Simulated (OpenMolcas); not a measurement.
**Mn⁴⁺ among point charges: CASSCF and CASPT2 levels and susceptibility**

How does a field of 6 point charges split the states of Mn⁴⁺, and what χT follows?

Program: OpenMolcas 26.06. Level of theory: state-averaged CASSCF and CASPT2, spin-orbit coupling by RASSI with atomic mean-field integrals. These are calculated values, not measurements, unless marked.

### 1 What is computed

| Property | Result |
| --- | --- |
| Species | Mn⁴⁺ (manganese, Z = 25, 21 electrons) |
| Basis | ANO-RCC-VTZP [6s5p3d2f1g], 59 functions |
| Scalar Hamiltonian | DKH2, point nucleus |
| Inactive shells | 1s 2s 2p 3s 3p |
| Active space | 3 electrons in 5 orbitals (3d) |
| Some configurations of this space | 3d³ |
| Orbitals | optimised for each spin and parity, averaged over all roots |

The outer shells:

3d3
```
3d [↑ ][↑ ][↑ ][  ][  ]
```

The ion sits among 6 point charges of -0.65 e arranged as an octahedron (Oh), 2.11 Å from the ion.

Each step is its own input file, run in one work folder so that later steps find the files of earlier ones. Labels, J, g values, rates, χT and fits are worked out afterwards by a script from the matrices that RASSI stores. The input lists half of the charges; inversion (Group=XYZ) makes the rest.

### 2 GATEWAY and SEWARD: basis and integrals

a.inp reads:

```
&GATEWAY
Coord
1

Mn 0.0 0.0 0.0
Basis=ANO-RCC-VTZP
Group=XYZ
NoMove
AngMom=0.0 0.0 0.0
AMFI
XField
3 Angstrom 0
2.110000 0.000000 0.000000 -0.650000
0.000000 2.110000 0.000000 -0.650000
0.000000 0.000000 2.110000 -0.650000
&SEWARD
```

Output:

```text
Basis set label: MN.ANO-RCC...6S5P3D2F1G.

      Electronic valence basis set:
      ------------------
      Associated Effective Charge  25.000000 au
      Associated Actual Charge     25.000000 au
      Nuclear Model: Point charge

      Shell  nPrim  nBasis  Cartesian Spherical Contaminant
         s      21       6        X
         p      15       5        X
         d      10       3                 X
         f       6       2                 X
         g       4       1                 X
                  Relativistic Douglas-Kroll-Hess integrals:
                    - DKH order of Hamiltonian: 2
                    - DKH order of Properties : 0
                  Atomic mean-field integrals
```

### 3 CASSCF: quartets of even parity, 10 roots

a.inp reads:

```
&RASSCF
FileOrb=start.orb
Symmetry=1
Spin=4
nActEl=3 0 0
Inactive=3 6
Ras2=5 0
CIRoot=10 10 1
SDav=10
CIMx=300
Iter=120 100
PrWF=0.3
OrbListing=Nothing
MaxOrb=0
>>> COPY $Project.JobIph JOB001
```

start.orb holds the contracted functions of the basis, ordered by shell, or the orbitals of the step before.

Output:

```text
Wave function specifications:
      -----------------------------

      Number of closed shell electrons          18
      Number of electrons in active shells       3
      Max number of holes in RAS1 space          0
      Max nr of electrons in RAS3 space          0
      Number of inactive orbitals                9
      Number of active orbitals                  5
      Number of secondary orbitals              45
      Spin quantum number                      1.5
      State symmetry                             1
Orbital specifications:
      -----------------------

      Symmetry species                           1   2
                                                ag  au
      Frozen orbitals                            0   0
      Inactive orbitals                          3   6
      Active orbitals                            5   0
      RAS1 orbitals                              0   0
      RAS2 orbitals                              5   0
      RAS3 orbitals                              0   0
      Secondary orbitals                        22  23
      Deleted orbitals                           0   0
      Number of basis functions                 30  29
      Number of CSFs                            10
      Number of root(s) required                10
      Iter CI   SX   CI       RASSCF       Energy    max ROT     max BLB   max BLB  Level Ln srch  Step   QN
          iter iter root      energy       change     param      element    value   shift minimum  type update
 Nr of preliminary CI iterations:   1
      Total energies have been shifted. Add                -1000.00 au
        1   1    9    0  -157.02566830    0.00E+00  -2.27E-01*   5  11 2 -5.89E-01*  0.00   0.00    SX    NO
        2   1    8    0  -157.42000441   -3.94E-01*  3.02E-02    4  10 2  2.26E-01*  0.00   0.00    SX    NO
        3   1    8    0  -157.44063122   -2.06E-02* -2.19E-02    6  12 2 -6.79E-02*  0.00   0.00    SX    NO
        4   1    8    0  -157.44392950   -3.30E-03* -1.07E-02    6  12 2  3.33E-02*  0.00   0.00    SX    NO
        5   1    8    0  -157.44454853   -6.19E-04*  3.72E-03    6  12 2 -1.43E-02*  0.00   0.68    QN   YES
        6   1    6    0  -157.44471619   -1.68E-04* -1.32E-04    6  12 2 -2.76E-04*  0.00   1.02    QN   YES
        7   1    5    0  -157.44471631   -1.19E-07*  2.97E-05    3  11 1 -3.89E-05   0.00   0.87    QN   YES
        8   1    4    0  -157.44471632   -5.57E-09   3.28E-06    3  11 1 -6.01E-06   0.00   0.94    QN   YES
      Convergence after  8 iterations
        9   1    4    0  -157.44471632   -5.46E-11   3.28E-06    6  19 1 -3.50E-07   0.00   0.94    QN   YES
      Natural orbitals and occupation numbers for root  1
      sym 1:   1.000000   1.000000   0.000000   1.000000   0.000000
      Natural orbitals and occupation numbers for root  2
      sym 1:   1.000000   0.580511   0.419489   0.419489   0.580511
      Natural orbitals and occupation numbers for root  3
      sym 1:   1.000000   0.256503   0.743497   0.743497   0.256503
::    RASSCF root number  1 Total energy:  -1157.47554981
::    RASSCF root number  2 Total energy:  -1157.47261984
::    RASSCF root number  3 Total energy:  -1157.47261984
::    RASSCF root number  4 Total energy:  -1157.47261984
::    RASSCF root number  5 Total energy:  -1157.47028037
::    RASSCF root number  6 Total energy:  -1157.47028037
::    RASSCF root number  7 Total energy:  -1157.47028037
::    RASSCF root number  8 Total energy:  -1157.38097092
::    RASSCF root number  9 Total energy:  -1157.38097092
::    RASSCF root number 10 Total energy:  -1157.38097092
```

### 4 Reference wave functions, doublets of even parity, 40 roots

a.inp reads:

```
&RASSCF
FileOrb=start.orb
Symmetry=1
Spin=2
nActEl=3 0 0
Inactive=3 6
Ras2=5 0
CIRoot=40 40 1
SDav=40
CIMx=300
Iter=120 100
PrWF=0.3
OrbListing=Nothing
MaxOrb=0
>>> COPY $Project.JobIph JOB002
```

Output:

```text
Wave function specifications:
      -----------------------------

      Number of closed shell electrons          18
      Number of electrons in active shells       3
      Max number of holes in RAS1 space          0
      Max nr of electrons in RAS3 space          0
      Number of inactive orbitals                9
      Number of active orbitals                  5
      Number of secondary orbitals              45
      Spin quantum number                      0.5
      State symmetry                             1
Orbital specifications:
      -----------------------

      Symmetry species                           1   2
                                                ag  au
      Frozen orbitals                            0   0
      Inactive orbitals                          3   6
      Active orbitals                            5   0
      RAS1 orbitals                              0   0
      RAS2 orbitals                              5   0
      RAS3 orbitals                              0   0
      Secondary orbitals                        22  23
      Deleted orbitals                           0   0
      Number of basis functions                 30  29
      Number of CSFs                            40
      Number of root(s) required                40
      Iter CI   SX   CI       RASSCF       Energy    max ROT     max BLB   max BLB  Level Ln srch  Step   QN
          iter iter root      energy       change     param      element    value   shift minimum  type update
 Nr of preliminary CI iterations:   1
      Total energies have been shifted. Add                -1000.00 au
        1   1    6    0  -157.31164770    0.00E+00  -1.29E-02    7  15 1 -1.20E-02*  0.00   0.00    SX    NO
        2   1    7    0  -157.31237467   -7.27E-04*  3.87E-03    6  10 2 -1.28E-02*  0.00   0.00    SX    NO
        3   1    7    0  -157.31245340   -7.87E-05* -1.97E-03    6  10 2  4.47E-03*  0.00   0.00    SX    NO
        4   1    7    0  -157.31246878   -1.54E-05* -8.63E-04    6  10 2 -2.28E-03*  0.00   0.00    SX    NO
        5   1    6    0  -157.31247206   -3.28E-06*  2.73E-04    6  10 2  1.04E-03*  0.00   0.68    QN   YES
        6   1    4    0  -157.31247296   -8.93E-07*  1.46E-06    3  11 1  3.40E-06   0.00   1.00    QN   YES
        7   1    3    0  -157.31247296   -1.18E-11  -2.48E-07    3  11 1  3.48E-07   0.00   0.93    QN   YES
      Convergence after  7 iterations
        8   1    3    0  -157.31247296   -2.05E-12  -2.48E-07    1  10 2  4.08E-08   0.00   0.93    QN   YES
      Natural orbitals and occupation numbers for root  1
      sym 1:   0.500000   0.666667   0.500000   0.666667   0.666667
      Natural orbitals and occupation numbers for root  2
      sym 1:   0.510271   0.730869   0.368481   0.759938   0.630441
      Natural orbitals and occupation numbers for root  3
      sym 1:   0.368481   0.783725   0.683297   0.654227   0.510271
::    RASSCF root number  1 Total energy:  -1157.37994634
::    RASSCF root number  2 Total energy:  -1157.37980548
::    RASSCF root number  3 Total energy:  -1157.37980548
::    RASSCF root number  4 Total energy:  -1157.37980258
::    RASSCF root number  5 Total energy:  -1157.37980258
::    RASSCF root number  6 Total energy:  -1157.37980258
::    RASSCF root number  7 Total energy:  -1157.37863771
::    RASSCF root number  8 Total energy:  -1157.37863771
::    RASSCF root number  9 Total energy:  -1157.37863771
::    RASSCF root number 10 Total energy:  -1157.35116426
::    RASSCF root number 11 Total energy:  -1157.35116426
::    RASSCF root number 12 Total energy:  -1157.35116426
::    RASSCF root number 13 Total energy:  -1157.34987467
::    RASSCF root number 14 Total energy:  -1157.34987467
::    RASSCF root number 15 Total energy:  -1157.34987467
::    RASSCF root number 16 Total energy:  -1157.34858903
::    RASSCF root number 17 Total energy:  -1157.34858903
::    RASSCF root number 18 Total energy:  -1157.34843865
::    RASSCF root number 19 Total energy:  -1157.34843865
::    RASSCF root number 20 Total energy:  -1157.34843865
::    RASSCF root number 21 Total energy:  -1157.34796065
::    RASSCF root number 22 Total energy:  -1157.34796065
::    RASSCF root number 23 Total energy:  -1157.34796065
::    RASSCF root number 24 Total energy:  -1157.33839601
::    RASSCF root number 25 Total energy:  -1157.33839601
::    RASSCF root number 26 Total energy:  -1157.33839601
::    RASSCF root number 27 Total energy:  -1157.33777374
::    RASSCF root number 28 Total energy:  -1157.33777374
::    RASSCF root number 29 Total energy:  -1157.26000269
::    RASSCF root number 30 Total energy:  -1157.25941944
```

### 5 RASSI: spin-orbit coupling between the states

a.inp reads:

```
&RASSI
NrOfJobIphs=2 10 40
1 2 3 4 5 6 7 8 9 10
1 2 3 4 5 6 7 8 9 10 11 12 13 14 15 16 17 18 19 20 21 22 23 24 25 26 27
28 29 30 31 32 33 34 35 36 37 38 39 40
IphNames
JOB001
JOB002
EJob
SpinOrbit
DIPRint=1.0
SOCoupling=1000.0
Subsets=2
Property=9
'ANGMOM' 1 'ANGMOM' 2 'ANGMOM' 3 'MLTPL  1' 1 'MLTPL  1' 2 'MLTPL  1' 3
'AMFI' 1 'AMFI' 2 'AMFI' 3
SOProperty=3
'ANGMOM' 1 'ANGMOM' 2 'ANGMOM' 3
```

Output:

```text
SPIN-FREE ENERGIES:
  (Shifted by EMIN (a.u.) =      -1157.4755498056)

 SF State       Relative EMIN(au)   Rel lowest level(eV)    D:o, cm**(-1)      L_eff

     1             0.0000000000        0.0000000000              0.0000         3.0
     2             0.0029299665        0.0797284506            643.0533         3.0
     3             0.0029299665        0.0797284506            643.0533         3.0
     4             0.0029299665        0.0797284506            643.0533         3.0
     5             0.0052694350        0.1433886315           1156.5073         3.0
     6             0.0052694350        0.1433886315           1156.5073         3.0
     7             0.0052694350        0.1433886315           1156.5073         3.0
     8             0.0945788873        2.5736226335          20757.6664         1.0
     9             0.0945788873        2.5736226335          20757.6664         1.0
    10             0.0945788873        2.5736226335          20757.6664         1.0
    11             0.0956034672        2.6015028733          20982.5357         4.0
    12             0.0957443270        2.6053358641          21013.4509         4.0
    13             0.0957443270        2.6053358641          21013.4509         4.0
    14             0.0957472300        2.6054148574          21014.0880         4.0
    15             0.0957472300        2.6054148574          21014.0880         4.0
    16             0.0957472300        2.6054148574          21014.0880         4.0
    17             0.0969120927        2.6371123867          21269.7458         4.0
    18             0.0969120927        2.6371123867          21269.7458         4.0
    19             0.0969120927        2.6371123867          21269.7458         4.0
    20             0.1243855486        3.3847032056          27299.4724         3.9
    21             0.1243855486        3.3847032056          27299.4724         3.9
    22             0.1243855486        3.3847032056          27299.4724         3.9
    23             0.1256751308        3.4197945265          27582.5030         5.0
    24             0.1256751308        3.4197945265          27582.5030         5.0
    25             0.1256751308        3.4197945265          27582.5030         5.0
    26             0.1269607750        3.4547786857          27864.6693         5.0
    27             0.1269607750        3.4547786857          27864.6693         5.0
    28             0.1271111557        3.4588707528          27897.6740         4.8
    29             0.1271111557        3.4588707528          27897.6740         4.8
    30             0.1271111557        3.4588707528          27897.6740         4.8
    31             0.1275891518        3.4718776896          28002.5821         3.4
    32             0.1275891518        3.4718776896          28002.5821         3.4
    33             0.1275891518        3.4718776896          28002.5821         3.4
    34             0.1371537979        3.7321449696          30101.7792         2.1
    35             0.1371537979        3.7321449696          30101.7792         2.1
    36             0.1371537979        3.7321449696          30101.7792         2.1
    37             0.1377760614        3.7490776220          30238.3503         2.1
    38             0.1377760614        3.7490776220          30238.3503         2.1
    39             0.2155471180        5.8653358823          47307.1243         3.0
    40             0.2161303685        5.8812069355          47435.1329         3.0
Eigenvalues of complex Hamiltonian:
   -----------------------------------
  (Shifted by EMIN (a.u.) =      -1157.4755498056)

 SO State       Relative EMIN(au)   Rel lowest level(eV)    D:o, cm**(-1)     J-value

     1            -0.0018312160        0.0000000000              0.0000         1.7
     2            -0.0018312160        0.0000000000              0.0000         1.8
     3            -0.0018312160        0.0000000000              0.0000         1.8
     4            -0.0018312160        0.0000000000              0.0000         1.6
     5             0.0010928418        0.0795676679            641.7565         1.6
     6             0.0010928418        0.0795676679            641.7565         1.5
     7             0.0010928418        0.0795676679            641.7565         2.2
     8             0.0010928418        0.0795676679            641.7565         2.1
     9             0.0015318244        0.0915129923            738.1021         2.2
    10             0.0015318244        0.0915129923            738.1021         2.2
    11             0.0030868919        0.1338285344           1079.3999         2.6
    12             0.0030868919        0.1338285344           1079.3999         3.1
    13             0.0030868919        0.1338285344           1079.3999         2.6
    14             0.0030868919        0.1338285344           1079.3999         3.1
    15             0.0031204989        0.1347430267           1086.7758         2.8
    16             0.0031204989        0.1347430267           1086.7758         2.8
    17             0.0043038431        0.1669434636           1346.4898         2.6
    18             0.0043038431        0.1669434636           1346.4898         2.6
    19             0.0060643023        0.2148479983           1732.8660         3.6
    20             0.0060643023        0.2148479983           1732.8660         3.1
    21             0.0060643023        0.2148479983           1732.8660         3.6
    22             0.0060643023        0.2148479983           1732.8660         3.1
    23             0.0072451837        0.2469814203           1992.0395         4.0
    24             0.0072451837        0.2469814203           1992.0395         4.0
    25             0.0072451837        0.2469814203           1992.0395         3.0
    26             0.0072451837        0.2469814203           1992.0395         3.0
    27             0.0078637931        0.2638146376           2127.8086         3.6
    28             0.0078637931        0.2638146376           2127.8086         3.6
    29             0.0927709208        2.5742552844          20762.7691         0.4
    30             0.0927709208        2.5742552844          20762.7691         0.4
    31             0.0934607697        2.5930270304          20914.1734         1.2
    32             0.0934607697        2.5930270304          20914.1734         1.4
    33             0.0934607697        2.5930270304          20914.1734         0.9
    34             0.0934607697        2.5930270304          20914.1734         1.1
    35             0.0942258084        2.6138447940          21082.0800         2.8
    36             0.0942258084        2.6138447940          21082.0800         2.8
    37             0.0943799862        2.6180401846          21115.9181         2.5
    38             0.0943799862        2.6180401846          21115.9181         2.5
    39             0.0943799862        2.6180401846          21115.9181         3.1
    40             0.0943799862        2.6180401846          21115.9181         3.1
    41             0.0954520887        2.6472135812          21351.2175         2.3
Weights of the five most important spin-orbit-free states for each spin-orbit state.

 SO State  Total energy (au)           Spin-free states, spin, and weights
 -------------------------------------------------------------------------------------------------------
    1        -0.001831       1 1.5  0.6418    4 1.5  0.1522    3 1.5  0.1053    2 1.5  0.0566    5 1.5  0.0178
    2        -0.001831       1 1.5  0.6418    3 1.5  0.1195    2 1.5  0.1142    4 1.5  0.0803    7 1.5  0.0173
    3        -0.001831       1 1.5  0.6418    2 1.5  0.1492    4 1.5  0.1374    3 1.5  0.0274    7 1.5  0.0158
    4        -0.001831       1 1.5  0.6418    3 1.5  0.1665    2 1.5  0.0987    4 1.5  0.0488    5 1.5  0.0181
    5         0.001093       4 1.5  0.2259    7 1.5  0.1788    3 1.5  0.1579    5 1.5  0.1323    2 1.5  0.1218
    6         0.001093       4 1.5  0.2604    5 1.5  0.2131    2 1.5  0.1460    7 1.5  0.1440    3 1.5  0.0991
    7         0.001093       3 1.5  0.2362    6 1.5  0.2122    2 1.5  0.1935    7 1.5  0.1398    1 1.5  0.0797
    8         0.001093       2 1.5  0.2127    3 1.5  0.1809    6 1.5  0.1798    5 1.5  0.1447    4 1.5  0.1119
    9         0.001532       3 1.5  0.2675    2 1.5  0.2675    4 1.5  0.2675    5 1.5  0.0657    6 1.5  0.0657
   10         0.001532       2 1.5  0.2675    3 1.5  0.2675    4 1.5  0.2675    5 1.5  0.0657    6 1.5  0.0657
   11         0.003087       4 1.5  0.2458    1 1.5  0.2257    2 1.5  0.1668    3 1.5  0.1173    7 1.5  0.1066
   12         0.003087       3 1.5  0.2394    1 1.5  0.2257    2 1.5  0.1978    6 1.5  0.1136    4 1.5  0.0926
```

These steps: 6.5 s of run time, 1 thread, shared host.

States without spin-orbit coupling:

```tsv
state	degeneracy	E (cm-1)	free-ion L (%)
4A2	1	0	F (100)
4T2	3	643	F (100)
4T1	3	1157	F (100)
4T1	3	20758	P (100)
2A1	1	20983	G (100)
2E	2	21013	G (99)
2T1	3	21014	G (99)
2T2	3	21270	G (100)
2T1	3	27299	H (61)
2T2	3	27583	H (98)
2E	2	27865	H (98)
2T1	3	27898	H (92)
2T1	3	28003	P (53)
2T2	3	30102	D (98)
2E	2	30238	D (98)
2A2	1	47307	F (100)
2T2	3	47435	F (100)
2T1	3	47562	F (100)
2E	2	74021	D (100)
2T2	3	74197	D (100)
```

With spin-orbit coupling:

```csv
E (cm-1),Degeneracy,Label,2S+1,g
0.0,4,Γ8,4,
641.8,4,Γ8,4,
738.1,2,Γ7,4,0.43 0.43 0.43
1079,4,Γ8,4,
1087,2,Γ6,4,2.98 2.98 2.98
1346,2,Γ7,4,1.57 1.57 1.57
1733,4,Γ8,4,
1992,4,Γ8,4,
2128,2,Γ6,4,4.98 4.98 4.98
20763,2,Γ6,4,2.65 2.65 2.65
20914,4,Γ8,4,
21082,2,Γ6,2,1.92 1.92 1.92
21116,4,Γ8,2,
21351,2,Γ7,4,0.50 0.50 0.50
21357,4,Γ8,4,
21367,2,Γ7,2,0.49 0.49 0.49
21633,4,Γ8,2,
21652,2,Γ6,2,3.93 3.93 3.93
21812,4,Γ8,2,
27461,2,Γ6,2,2.23 2.23 2.23
27668,4,Γ8,2,
27981,4,Γ8,2,
28159,4,Γ8,2,
28172,2,Γ6,2,1.76 1.76 1.76
```

Principal g values are given for doublets only; a zero marks a field direction without first-order Zeeman splitting.

Powder χT (cm³ K/mol): 0.25 at 2 K, 0.25 at 5 K, 0.26 at 10 K, 0.28 at 20 K, 0.33 at 50 K, 0.41 at 100 K, 0.49 at 150 K, 0.58 at 200 K, 0.67 at 250 K, 0.76 at 300 K.

A ligand-field fit to the states below 45000 cm-1 gives 10Dq = 651 cm-1, B = 1329 cm-1 and C = 4995 cm-1 (C/B = 3.76), with a deviation of 31 cm-1.

(Part 1 of 2 ends here.)

Of two timed runs behind this, the shorter took 3.6 s of wall time and the longer 6.5 s, on one thread (processor not recorded).
